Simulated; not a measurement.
# BeAl: from a guess to a relaxed structure, part 2 of 2

Aim: relax a trial structure of BeAl and see where it ends.

DFT PBE, scalar-relativistic, plane waves, PAW. Earlier steps stand in the parts before.

### 4 Final relaxation

The end of the coarse run is made exact in the group found at a tolerance of 0.06 Å and reduced to its primitive cell.

input.yaml

```yaml
crystal:
  lattice:
    - [2.7098321058, 0.0, 0.0]
    - [-1.3549160529, 2.3467834436, 0.0]
    - [0.0, 0.0, 4.0473758651]
  atoms:
    - { symbol: Be, position: [0.0, 0.0, 0.0] }
    - { symbol: Al, position: [0.3333333333, 0.6666666667, 0.5] }
basis:
  ecutwfc: 420
kpoints:
  mp_grid: { grid: [24, 24, 14] }
hamiltonian:
  xc: pbe
scf:
  occupations: { method: gaussian, width: 0.1 }
output:
  forces: true
  stress: true
  eigenvalues: true
relax:
  adjacent_minimum: "off"
  f_tol: 0.01
  max_steps: 80
  cell: { stress_tol: 0.05 }
```

The run is started by

```sh
dft run input.yaml --threads 1 --pin off --max-ram 2048MiB --backend cpu --events-out ev --progress --plain --runs-dir out
```

Standard output:

```text
Warning: RAYON_NUM_THREADS=1 ignored (pool sized by the plan → 1); use --threads N
Engine: dft, aarch64-unknown-linux-gnu
Pseudopotentials: kind: paw
Pseudopotential: Be, paw, valence charge 2, recommended cutoff 420 eV (normal), Be.paw
Pseudopotential: Al, paw, valence charge 3, recommended cutoff 420 eV (normal), Al.paw
Functional definition: PBE
  parameter kappa = 0.804
  parameter beta = 0.06672455060314922
  exchange = pbe_x(kappa = kappa, mu = beta*pi^2/3)
  correlation = pbe_c(beta = beta)
Crystal: 2 atoms, lattice volume = 25.739 Å³
Basis set: ecut = 420 eV, 499 PW (Γ), exchange–correlation on 40×40×60 points (8 copies of the dense FFT grid, shifted against one another)
Bands: 7, of which v1, the nominal top of the filled ones, is band 3 counted from 1 (2 counted from 0)
Symmetry: 12 space group operations
Space group: P-6m2 (ITA 187), of the structure as read, at distance tolerance 3.0e-5 Å
k-points: 488 of 8064 (time reversal used)
Non-local potential: Be, projectors of the file, l = 0: 2, l = 1: 2, l = 2: 1
Non-local potential: Al, projectors of the file, l = 0: 2, l = 1: 2, l = 2: 1
PAW form: soft (Blöchl's): semilocal exchange-correlation on the pseudo side does not see the compensation charge
PAW one-centre angular grid: Be, 110 points (default); XC on 64 Gauss nodes
PAW one-centre angular grid: Al, 110 points (default); XC on 64 Gauss nodes
Initial density: superposition of atomic densities (neutral atoms: chi_scale 0, normalization atom), corrected by the library's trained network
Initial wavefunctions: pseudopotential atomic-orbital guess
Functional: x = pbe(κ = 0.804, μ = 0.2195149727645171), c = pbe(β = 0.06672455060314922)
SCF iter   1: F=—  HF=-629.581317 eV  |F-HF|=—  |Δ(HF+E_count)|=         —  Δρ=1.31e-3  dr2=3.22e-4  ethr=1.77e-3  ⟨swp⟩=5.2  Hψ=29762  notcnv=0
preconditioner: auto → none  [metal: Δε(μ)=0.013 eV  Ē_g=10.230 eV  σ=0.100 eV  W_gap=0.07  n_scr=2 (ndim 8)  ℏωp=16.4 eV  f_vac=0.000  D(μ)=0.73/eV (n_scr^D=2)  sad-step TF]
SCF iter   2: F=—  HF=-629.581314 eV  |F-HF|=—  |Δ(HF+E_count)|=   2.95e-6  Δρ=8.03e-4  dr2=1.26e-4  ethr=6.45e-6  ⟨swp⟩=1.4  Hψ=7508  notcnv=0
SCF iter   3: F=—  HF=-629.581331 eV  |F-HF|=—  |Δ(HF+E_count)|=   1.68e-5  Δρ=2.19e-4  dr2=4.19e-5  ethr=2.52e-6  ⟨swp⟩=2.0  Hψ=3964  notcnv=0
SCF iter   4: F=—  HF=-629.581289 eV  |F-HF|=—  |Δ(HF+E_count)|=   4.22e-5  Δρ=5.03e-5  dr2=1.27e-6  ethr=8.39e-7  ⟨swp⟩=1.7  Hψ=3821  notcnv=0
SCF iter   5: F=—  HF=-629.581288 eV  |F-HF|=—  |Δ(HF+E_count)|=   3.51e-7  Δρ=2.35e-5  dr2=4.38e-7  ethr=2.54e-8  ⟨swp⟩=2.0  Hψ=4025  notcnv=0
SCF iter   6: F=-629.581288 eV  HF=-629.581288 eV  |F-HF|=5.56e-8  |Δ(HF+E_count)|=   1.20e-7  Δρ=9.31e-6  dr2=6.90e-8  ethr=2.00e-9  ⟨swp⟩=3.9  Hψ=12704  notcnv=0
the search or the solves at the SCF's close seem to have found levels that the self-consistency loop had missed (the run counts 1). By its estimate they hold under 1e-12 electrons; where the run keeps them, the occupations were computed again with them
SCF 1 converged in 6 iterations: F = -629.581288 eV  dr2 = 6.90e-8
relax step   1: F+E_penalty+E_count = -629.58128831 eV  Δ(F+E_penalty+E_count) = +0.000e0 eV  max|allowed force component| = 5.551e-17 eV/Å  Δτ_max = 0.0000 Å  P = -0.250 GPa  Ω = 25.739 Å³  (6 SCF iters, dr2 threshold 1.00e-7 eV, accepted)
Crystal: 2 atoms, lattice volume = 25.676 Å³
Initial density: handed on by an earlier stage of this run
Initial wavefunctions: those handed on with the density
iter 1 solved again at ethr=1.95e-6 eV; its pass at ethr=3.10e-3 eV (dr2=9.76e-5 eV) is discarded
SCF iter   1: F=—  HF=-629.581800 eV  |F-HF|=—  |Δ(HF+E_count)|=         —  Δρ=4.37e-4  dr2=1.00e-4  ethr=1.95e-6  ⟨swp⟩=1.1  Hψ=29497  notcnv=0
preconditioner: auto → none  [metal: Δε(μ)=0.003 eV  Ē_g=10.247 eV  σ=0.100 eV  W_gap=0.02  n_scr=2 (ndim 8)  ℏωp=16.4 eV  f_vac=0.000  D(μ)=0.74/eV (n_scr^D=2)]
SCF iter   2: F=—  HF=-629.581741 eV  |F-HF|=—  |Δ(HF+E_count)|=   5.92e-5  Δρ=1.45e-4  dr2=8.99e-6  ethr=1.95e-6  ⟨swp⟩=1.9  Hψ=4093  notcnv=0
SCF iter   3: F=—  HF=-629.581739 eV  |F-HF|=—  |Δ(HF+E_count)|=   2.41e-6  Δρ=7.21e-5  dr2=1.25e-6  ethr=1.80e-7  ⟨swp⟩=1.7  Hψ=3990  notcnv=0
SCF iter   4: F=-629.581738 eV  HF=-629.581738 eV  |F-HF|=1.20e-8  |Δ(HF+E_count)|=   3.18e-7  Δρ=1.37e-5  dr2=4.28e-8  ethr=4.00e-9  ⟨swp⟩=4.8  Hψ=15691  notcnv=0
SCF 2 converged in 4 iterations: F = -629.581738 eV  dr2 = 4.28e-8
relax step   2: F+E_penalty+E_count = -629.58173835 eV  Δ(F+E_penalty+E_count) = -4.500e-4 eV  max|allowed force component| = 6.014e-17 eV/Å  Δτ_max = 0.0000 Å  P = -0.019 GPa  Ω = 25.676 Å³  energy of the carried Pulay correction = +2.750e-5 eV  (4 SCF iters, dr2 threshold 2.00e-7 eV, accepted)
Crystal: 2 atoms, lattice volume = 25.690 Å³
iter 1 solved again at ethr=1.02e-6 eV; its pass at ethr=3.10e-3 eV (dr2=5.12e-5 eV) is discarded
SCF iter   1: F=—  HF=-629.581860 eV  |F-HF|=—  |Δ(HF+E_count)|=         —  Δρ=3.29e-4  dr2=5.20e-5  ethr=1.02e-6  ⟨swp⟩=1.2  Hψ=29540  notcnv=0
preconditioner: auto → none  [metal: Δε(μ)=0.005 eV  Ē_g=10.240 eV  σ=0.100 eV  W_gap=0.03  n_scr=2 (ndim 8)  ℏωp=16.4 eV  f_vac=0.000  D(μ)=0.73/eV (n_scr^D=2)]
SCF iter   2: F=—  HF=-629.581814 eV  |F-HF|=—  |Δ(HF+E_count)|=   4.57e-5  Δρ=1.14e-4  dr2=4.92e-6  ethr=1.02e-6  ⟨swp⟩=2.0  Hψ=4093  notcnv=0
SCF iter   3: F=—  HF=-629.581813 eV  |F-HF|=—  |Δ(HF+E_count)|=   1.11e-6  Δρ=5.73e-5  dr2=7.54e-7  ethr=9.84e-8  ⟨swp⟩=1.6  Hψ=3900  notcnv=0
SCF iter   4: F=-629.581813 eV  HF=-629.581813 eV  |F-HF|=1.11e-8  |Δ(HF+E_count)|=   1.23e-7  Δρ=1.55e-5  dr2=5.44e-8  ethr=3.93e-9  ⟨swp⟩=3.5  Hψ=9459  notcnv=0
SCF 3 converged in 4 iterations: F = -629.581813 eV  dr2 = 5.44e-8
relax step   3: F+E_penalty+E_count = -629.58181303 eV  Δ(F+E_penalty+E_count) = -7.469e-5 eV  max|allowed force component| = 6.708e-17 eV/Å  Δτ_max = 0.0000 Å  P = -0.064 GPa  Ω = 25.690 Å³  energy of the carried Pulay correction = +2.577e-5 eV  (4 SCF iters, dr2 threshold 1.97e-7 eV, accepted)
Crystal: 2 atoms, lattice volume = 25.666 Å³
iter 1 solved again at ethr=8.12e-9 eV; its pass at ethr=3.10e-3 eV (dr2=4.06e-7 eV) is discarded
SCF iter   1: F=—  HF=-629.581859 eV  |F-HF|=—  |Δ(HF+E_count)|=         —  Δρ=3.33e-5  dr2=4.21e-7  ethr=8.12e-9  ⟨swp⟩=2.6  Hψ=31269  notcnv=0
preconditioner: auto → none  [metal: Δε(μ)=0.008 eV  Ē_g=10.250 eV  σ=0.100 eV  W_gap=0.04  n_scr=2 (ndim 8)  ℏωp=16.4 eV  f_vac=0.000  D(μ)=0.73/eV (n_scr^D=2)]
SCF iter   2: F=—  HF=-629.581827 eV  |F-HF|=—  |Δ(HF+E_count)|=   3.22e-5  Δρ=1.29e-5  dr2=5.16e-8  ethr=8.12e-9  ⟨swp⟩=2.1  Hψ=4239  notcnv=0
SCF iter   3: F=-629.581827 eV  HF=-629.581827 eV  |F-HF|=1.06e-8  |Δ(HF+E_count)|=   4.22e-8  Δρ=5.05e-6  dr2=1.04e-8  ethr=3.65e-10  ⟨swp⟩=4.0  Hψ=8413  notcnv=0
SCF 4 converged in 3 iterations: F = -629.581827 eV  dr2 = 1.04e-8
relax step   4: F+E_penalty+E_count = -629.58182677 eV  Δ(F+E_penalty+E_count) = -1.374e-5 eV  max|allowed force component| = 8.558e-17 eV/Å  Δτ_max = 0.0000 Å  P = +0.021 GPa  Ω = 25.666 Å³  energy of the carried Pulay correction = +3.409e-5 eV  (3 SCF iters, dr2 threshold 1.82e-8 eV, accepted)
Basis set: ecut = 420 eV, 499 PW (Γ), exchange–correlation on 40×40×54 points (8 copies of the dense FFT grid, shifted against one another)
Initial wavefunctions: pseudopotential atomic-orbital guess (no wavefunctions were taken with the density)
iter 1 solved again at ethr=1.14e-7 eV; its pass at ethr=3.10e-3 eV (dr2=5.70e-6 eV) is discarded
SCF iter   1: F=—  HF=-629.581754 eV  |F-HF|=—  |Δ(HF+E_count)|=         —  Δρ=9.67e-6  dr2=1.89e-8  ethr=1.14e-7  ⟨swp⟩=2.4  Hψ=38350  notcnv=0
SCF iter   2: F=—  HF=-629.581796 eV  |F-HF|=—  |Δ(HF+E_count)|=   4.26e-5  Δρ=4.61e-6  dr2=2.98e-9  ethr=3.77e-10  ⟨swp⟩=2.0  Hψ=4699  notcnv=0
SCF iter   3: F=—  HF=-629.581796 eV  |F-HF|=—  |Δ(HF+E_count)|=   1.45e-9  Δρ=2.51e-6  dr2=3.50e-10  ethr=5.95e-11  ⟨swp⟩=1.9  Hψ=4087  notcnv=0
SCF iter   4: F=—  HF=-629.581796 eV  |F-HF|=—  |Δ(HF+E_count)|=  9.53e-10  Δρ=6.63e-7  dr2=3.25e-11  ethr=7.01e-12  ⟨swp⟩=2.0  Hψ=4652  notcnv=0
SCF iter   5: F=-629.581796 eV  HF=-629.581796 eV  |F-HF|=2.27e-13  |Δ(HF+E_count)|=  6.00e-11  Δρ=1.33e-7  dr2=3.06e-12  ethr=1.00e-12  ⟨swp⟩=4.9  Hψ=9656  notcnv=0
SCF 5 converged in 5 iterations: F = -629.581796 eV  dr2 = 3.06e-12
relax step   5: F+E_penalty+E_count = -629.58179650 eV  Δ(F+E_penalty+E_count) = +3.027e-5 eV  max|allowed force component| = 7.864e-17 eV/Å  Δτ_max = 0.0000 Å  P = +0.020 GPa  Ω = 25.666 Å³  stress off target by 2.11e-2 GPa  SCF on the basis re-selected at this cell (its energy is not comparable with the rows above)  (5 SCF iters)
basis re-selected at this cell: Δ(F+E_penalty+E_count) = +3.027e-5 eV, ΔP = -0.001 GPa vs the last step (what re-selecting the basis moved, of the pressure what is left beyond the Pulay correction that the steps carried, after the strain that the cell walked since its last selection, with what the two solves' SCF thresholds leave and, on support functions, any second-order correction that the steps lacked; it is no measure of the basis error at this ecutwfc). The dense FFT grid was sized anew with the basis: this SCF ran on 20×20×27 points, the steps before it on 20×20×30, so part of this shift can come from that change (see relax.cell in the input reference). This SCF's stress stands 2.11e-2 GPa from its target on what of the cell is left free (relax.cell.stress_tol is 5.00e-2 GPa) and its largest allowed force component is 7.86e-17 eV/Å (relax.f_tol is 1.00e-2 eV/Å): within both
SCF converged after 5 iterations
Free energy (F): -629.581796 eV
Harris-Foulkes:  -629.581796 eV  (|F-HF|=2.27e-13)
Internal energy: -629.578132 eV  (E = F + TS)
E sigma→0 (E₀):  -629.579964 eV
Entropy (-TS):   -0.003665 eV (-1.832 meV/atom)
Fermi energy:    7.576779 eV
--- Per-component energies (eV) ---
  E_band       = 15.426110
  E_kinetic    = 41.881235
  E_local      = 11.908035  (includes V_loc(G=0)·N_el)
  E_nonlocal   = 14.967063
  E_hartree    = 0.369670
  E_xc         = -58.839736
  E_vxc        = -48.904050  (∫ρ·V_xc dr)
  E_paw        = -526.990336  (= ΣΔE_a)
  E_vpaw       = -5.165508  (= ΣTr[D̂ρ^β])
  E_aug_tail   = -0.000003  (compensation charges beyond the density's cutoff)
  E_ewald      = -112.874058
  E_smearing   = -0.003665  (= −TS)
  E_closure    = 0.000000  (closes the sum)
  Σ components = -629.581796   (vs F -629.581796, Δ=0.00e0)
--- Forces (eV/Å), atoms counted from 1 ---
  atom   1  Be     0.00000000     0.00000000     0.00000000
  atom   2  Al    -0.00000000    -0.00000000     0.00000000
  max |Σ_I F_I| component: 4.63e-17 eV/Å
--- Stress (GPa, compression-positive) ---
        0.021143       0.000000       0.000000
       -0.000000       0.021143       0.000000
        0.000000       0.000000       0.016457
  P = ⅓ Tr σ = 0.0196 GPa (0.196 kbar)
--- Band table (eV; the first three rows and the last of 488) ---
  k-point 0: bands = ["-3.5159", "3.8658", "6.2787", "17.2510", "17.2510", "21.2304", "21.2304"]
  k-point 1: bands = ["-3.4778", "3.4486", "6.7758", "17.2826", "17.2826", "21.2568", "21.2568"]
  k-point 2: bands = ["-3.3647", "2.6470", "7.8168", "17.3754", "17.3754", "21.3314", "21.3314"]
  k-point 487: bands = ["4.9780", "6.0569", "6.3746", "6.9705", "8.2169", "8.7226", "19.2409"]
--- Relaxed structure (4 steps of the walk, 4 accepted, 1 SCFs on fresh bases) ---
  F+E_penalty+E_count = -629.58179650 eV   max|allowed force component| = 7.864e-17 eV/Å   (the final SCF, on the basis selected at the relaxed cell)
  cell:  # Å, volume = 25.6663 Å³
    - [2.715592897391361, 0.0, 0.0]
    - [-1.3577964486956804, 2.3517724354775074, 0.0]
    - [0.0, 0.0, 4.018859233222664]
  atoms:
    - { symbol: Be, position: [-6.162975822039155e-33, -2.775557561562893e-17, 0.0] }
    - { symbol: Al, position: [0.3333333333333333, 0.6666666666666666, 0.5000000000000001] }
```

Wall time 50 s (1 thread of Arm Neoverse V1, shared host); peak memory 0.44 GiB.

The steps of the relaxation:

| step | energy from step 1 (eV/cell) | largest force component (eV/Å) | pressure (GPa) | volume (Å³) |
| --- | --- | --- | --- | --- |
| 1 | 0.0000 | 0.0000 | -0.25 | 25.74 |
| 2 | -0.0005 | 0.0000 | -0.02 | 25.68 |
| 3 | -0.0005 | 0.0000 | -0.06 | 25.69 |
| 4 | -0.0005 | 0.0000 | 0.02 | 25.67 |
| 5 | -0.0005 | 0.0000 | 0.02 | 25.67 |

Step 1 is the start. Step 5 repeats the geometry before it on a plane-wave basis chosen anew for that cell, so its energy need not be comparable with the rows above.

|  | before | after | change |
| --- | --- | --- | --- |
| a (Å) | 2.710 | 2.716 | +0.2 % |
| b (Å) | 2.710 | 2.716 | +0.2 % |
| c (Å) | 4.047 | 4.019 | -0.7 % |
| volume (Å³/atom) | 12.87 | 12.83 | -0.3 % |
| shortest distance (Å) | 2.558 | 2.549 | -0.4 % |
| space group (0.01 Å) | P-6m2 | P-6m2 | same |

The run keeps the 12 symmetry operations of the start, so it could not have lowered the symmetry.

### 5 Variant: xc r2scan, occupations.width 0.005, ecutwfc left out

input.yaml, as its differences from that of step 4:

```diff
@@ -8,4 +8,2 @@
     - { symbol: Al, position: [0.3333333333, 0.6666666667, 0.5] }
-basis:
-  ecutwfc: 420
 kpoints:
@@ -13,9 +11,9 @@
 hamiltonian:
-  xc: pbe
+  xc: r2scan
 scf:
-  occupations: { method: gaussian, width: 0.1 }
+  occupations: { method: gaussian, width: 0.005 }
 output:
   forces: true
+  eigenvalues: true
   stress: true
-  eigenvalues: true
 relax:
```

The run is started by

```sh
dft run input.yaml --threads 1 --pin off --max-ram 2048MiB --backend cpu --events-out ev --progress --plain --runs-dir out
```

Standard output (excerpt; [...] marks lines left out):

```text
Warning: RAYON_NUM_THREADS=1 ignored (pool sized by the plan → 1); use --threads N
[...]
Pseudopotentials: kind: paw
Pseudopotential: Be, paw, valence charge 2, recommended cutoff 500 eV (meta_gga), Be.paw
Pseudopotential: Al, paw, valence charge 3, recommended cutoff 500 eV (meta_gga), Al.paw
Functional definition: r2SCAN
[...]
Crystal: 2 atoms, lattice volume = 25.739 Å³
Basis set: ecut = 500 eV, 627 PW (Γ), exchange–correlation on 80×80×120 points (64 copies of the dense FFT grid, shifted against one another)
Bands: 7, of which v1, the nominal top of the filled ones, is band 3 counted from 1 (2 counted from 0)
Symmetry: 12 space group operations
Space group: P-6m2 (ITA 187), of the structure as read, at distance tolerance 3.0e-5 Å
k-points: 488 of 8064 (time reversal used)
[...]
--- Forces (eV/Å), atoms counted from 1 ---
  atom   1  Be     0.00000000     0.00000000     0.00000000
  atom   2  Al    -0.00000000    -0.00000000     0.00000000
[...]
--- Stress (GPa, compression-positive) ---
        0.001150      -0.000000       0.000000
        0.000000       0.001150       0.000000
        0.000000       0.000000       0.000451
  P = ⅓ Tr σ = 0.0009 GPa (0.009 kbar)
--- Band table (eV; the first three rows and the last of 488) ---
  k-point 0: bands = ["-4.1664", "3.6410", "6.2517", "18.6608", "18.6608", "22.6591", "22.6591"]
[...]
--- Relaxed structure (4 steps of the walk, 4 accepted, 1 SCFs on fresh bases) ---
  F+E_penalty+E_count = -633.07556858 eV   max|allowed force component| = 5.089e-17 eV/Å   (the final SCF, on the basis selected at the relaxed cell)
  cell:  # Å, volume = 25.2737 Å³
    - [2.692566168806542, 0.0, 0.0]
    - [-1.346283084403271, 2.3318307035570047, 0.0]
    - [0.0, 0.0, 4.025370651007088]
  atoms:
    - { symbol: Be, position: [-6.162975822039155e-33, -2.7755575615628926e-17, 0.0] }
    - { symbol: Al, position: [0.33333333333333326, 0.6666666666666665, 0.5] }
```

Run time: 1.8 min. Hardware: 1 thread of Arm Neoverse V1, shared host; peak memory 0.53 GiB.

```tsv
run	ending	energy change	pressure (GPa)	gap (eV)	force (eV/Å)	cycles	time
step 4	converged	-	0.0	0.00	0.00	-	50 s
variant	converged	not comparable	0.0	0.00	0.00	-	1.8 min
```

After a change of functional the difference of the totals has no physical meaning; the final volume goes from 25.67 to 25.27 Å³. The smearing and cutoff changed too. Cost: 1.8 min against 50 s.

### 6 What came out

What follows sums up all 2 parts. Changes of volume or cell count from the first structure of part 1.

```
                              quantity                                                                       value
symmetry at the end (tolerance 0.05 Å)                                                 space group P-6m2 (No. 187)
                     conventional cell  a = 2.716 Å, b = 2.716 Å, c = 4.019 Å, α = 90.00°, β = 90.00°, γ = 120.00°
                                volume                                                               12.83 Å³/atom
              energy over the elements                                                               +0.34 eV/atom
                       gap on the mesh                                                                none (metal)
```

**Reading.** The space group P-6m2 (No. 187) is kept, and the volume per atom grows by 38.7 % from the first guess. The formation energy is positive, so the separate elements lie lower. No finished test with a distortion of lower symmetry is shown, so the end may be a saddle point.
